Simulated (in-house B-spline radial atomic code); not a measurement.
# Zn: ionisation energy by several methods

How far do functionals differ on the ionisation energy of Zn? Each run solves Zn and then the next ion ([Ar] 3d10 4s1).

Program: in-house B-spline radial atomic code version 1. Level of theory: non-relativistic, several functionals, spin-polarised; spherical all-electron atom at the radial basis limit. These are calculated values, not measurements, unless marked.

## 1. The system

* element: zinc (Z = 30)
* charge: 0
* electrons: 30
* configuration: [Ar] 3d10 4s2
* nucleus: point

Outer shells as boxes (Hund's rule):

[Ar] 3d10 4s2
```
[Ar] core
3d [↑↓][↑↓][↑↓][↑↓][↑↓]
4s [↑↓]
```

Where spins are not typed, each open shell is filled with up spins first.

## 2. PW91

The run's settings:

```ini
Z = 30
electrons = 30.0
configuration = [Ar] 3d10 4s2
hamiltonian = nr
method = pw91,pw91
spin_polarised = True
```

## 3. TPSS

The run's settings:

```ini
Z = 30
electrons = 30.0
configuration = [Ar] 3d10 4s2
hamiltonian = nr
method = tpss,tpss
spin_polarised = True
```

## 4. M06-L

The run's settings:

```ini
Z = 30
electrons = 30.0
configuration = [Ar] 3d10 4s2
hamiltonian = nr
method = m06l
spin_polarised = True
```

## 5. B3LYP

The run's settings:

```ini
Z = 30
electrons = 30.0
configuration = [Ar] 3d10 4s2
hamiltonian = nr
method = b3lyp
spin_polarised = True
```

## 6. PBEsol

The run's settings:

```ini
Z = 30
electrons = 30.0
configuration = [Ar] 3d10 4s2
hamiltonian = nr
method = pbesol
spin_polarised = True
```

## 7. SCAN

The run's settings:

```ini
Z = 30
electrons = 30.0
configuration = [Ar] 3d10 4s2
hamiltonian = nr
method = scan,scan
spin_polarised = True
```

## 8. Hartree-Fock

The run's settings:

```ini
Z = 30
electrons = 30.0
configuration = [Ar] 3d10 4s2
hamiltonian = nr
method = hf
spin_polarised = True
```

## 9. TPSSh

Settings: those of step 8 with these lines changed.

```diff
@@ -4,3 +4,3 @@
 hamiltonian = nr
-method = hf
+method = tpssh
 spin_polarised = True
```

## 10. HSE06

The run's settings:

```ini
Z = 30
electrons = 30.0
configuration = [Ar] 3d10 4s2
hamiltonian = nr
method = hse06
spin_polarised = True
```

## 11. exchange-only LDA

The run's settings:

```ini
Z = 30
electrons = 30.0
configuration = [Ar] 3d10 4s2
hamiltonian = nr
method = lda,
spin_polarised = True
```

Before running: The tabulated ionisation energy is 9.3942 ± 6e-06 eV (measured; NIST Atomic Spectra Database). What does each method give, and which comes nearest?

As calculated:

| method | rung | total energy (hartree) | ΔSCF (eV) | −ε highest (eV) | ΔSCF less tabulated (eV) |
| --- | --- | --- | --- | --- | --- |
| exchange-only LDA | LDA | -1773.9099 | 8.447 | 5.044 (4s up) | -0.948 |
| PW91 | GGA | -1779.6071 | 9.433 | 5.891 (4s up) | +0.039 |
| PBEsol | GGA | -1777.7985 | 9.338 | 5.844 (4s up) | -0.056 |
| TPSS | meta-GGA | -1779.4515 | 9.151 | 5.793 (4s up) | -0.243 |
| M06-L | meta-GGA | -1779.3906 | 9.308 | 5.825 (4s down) | -0.086 |
| SCAN | meta-GGA | -1779.5883 | 9.257 | 6.114 (4s up) | -0.137 |
| B3LYP | global hybrid | -1779.5038 | 9.408 | 6.530 (4s up) | +0.014 |
| TPSSh | global hybrid | -1779.4282 | 9.052 | 6.086 (4s up) | -0.342 |
| HSE06 | range-separated hybrid | -1779.1934 | 9.123 | 6.231 (4s up) | -0.271 |
| Hartree-Fock | Hartree-Fock | -1777.8481 | 7.622 | 7.960 (4s up) | -1.772 |

Against the tabulated ionisation energy, 9.3942 ± 6e-06 eV (measured; NIST Atomic Spectra Database), the best here is B3LYP (+0.014 eV) and the worst Hartree-Fock (-1.772 eV, or 19 %). Mean absolute error by rung (exchange-only levels left out): GGA 0.05 eV, meta-GGA 0.16 eV, global hybrid 0.18 eV, range-separated hybrid 0.27 eV, Hartree-Fock 1.77 eV. These runs lack relativity altogether, which can outweigh the gaps between the methods, so the nearest may be so by luck. For the semilocal functionals minus the highest level recovers only 60 to 66 % of their own ΔSCF value, a mark of self-interaction.

**Sources of the measured values.**

From NIST Atomic Spectra Database: ionisation energy of Zn 9.3942 eV.

Cost: 10 timed runs behind this took 0.29 to 1.5 s of wall time each (median 0.56 s), on one thread (processor not recorded).
